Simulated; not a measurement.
YScO2:

```
CELL_PARAMETERS angstrom
1.79327 1.03535 6.13181
-1.79327 1.03535 6.13181
0.00000 -2.07069 6.13181
ATOMIC_POSITIONS crystal
Y 0.50000 0.50000 0.50000
Sc 0.00000 0.00000 0.00000
O 0.89002 0.89002 0.89002
O 0.10998 0.10998 0.10998
```

The cell comes from a database or a generator and needn't be the stable form of this composition.

| Quantity | Value |
| --- | --- |
| Program | unnamed code |
| Task | single point |
| Functional | PBEsol |
| Potentials or basis | built-in PAW |
| Cutoff | 420 eV (not typed: the program's choice for these potentials) |
| k mesh | 9 × 9 × 9 |
| Occupations | fermi-dirac, width 0.05 eV |
| Spin | no spin polarisation |

On this cell: pressure -5.1 GPa; largest force 0.007 eV/Å; band gap on the k mesh 0.04 eV, indirect (least direct gap 0.26 eV).

The same run follows on a disturbed copy (atoms moved at random, drawn with an rms of 0.05 Å):

```
CELL_PARAMETERS angstrom
1.79327 1.03535 6.13181
-1.79327 1.03535 6.13181
0.00000 -2.07069 6.13181
ATOMIC_POSITIONS crystal
Y 0.50528 0.49439 0.49762
Sc 0.00397 0.98557 0.01282
O 0.89523 0.88938 0.88620
O 0.11684 0.10523 0.11405
```

What does the disturbed cell give?

The energy moves by +3.8 meV/atom; pressure -5.1 GPa; largest force 0.470 eV/Å; band gap on the k mesh 0.05 eV, indirect (least direct gap 0.26 eV).

Forces on the atoms (eV/Å):
```
Y   -0.009 -0.040  0.315
Sc  -0.051  0.126 -0.073
O    0.070 -0.118  0.227
O   -0.009  0.032 -0.469
```

Stress tensor (GPa, compression positive):
```
-4.04 -0.03  0.13
-0.03 -4.25 -0.25
 0.13 -0.25 -7.14
```

Caveats: odd divisions of the mesh miss points on the zone boundary, where band edges often lie, so the gap on the mesh can be too wide; the PAW data sets come from PBE, with cores solved anew for the run's functional, which leaves a small shift of forces and pressure.

A k mesh can miss the band edges.

Timing: of two timed runs behind this (PBEsol single point; inputs of 4 atoms), the shorter needed 9.5 s of wall time and the longer 46 s, on one thread of Intel Xeon at 2.3 GHz. Launch command: `dft run input.yaml --threads 1 --pin off --max-ram 3584MiB --backend cpu --events-out ev --progress --plain --runs-dir out`. The hosts were shared, so the times are rough. The program was a development build.
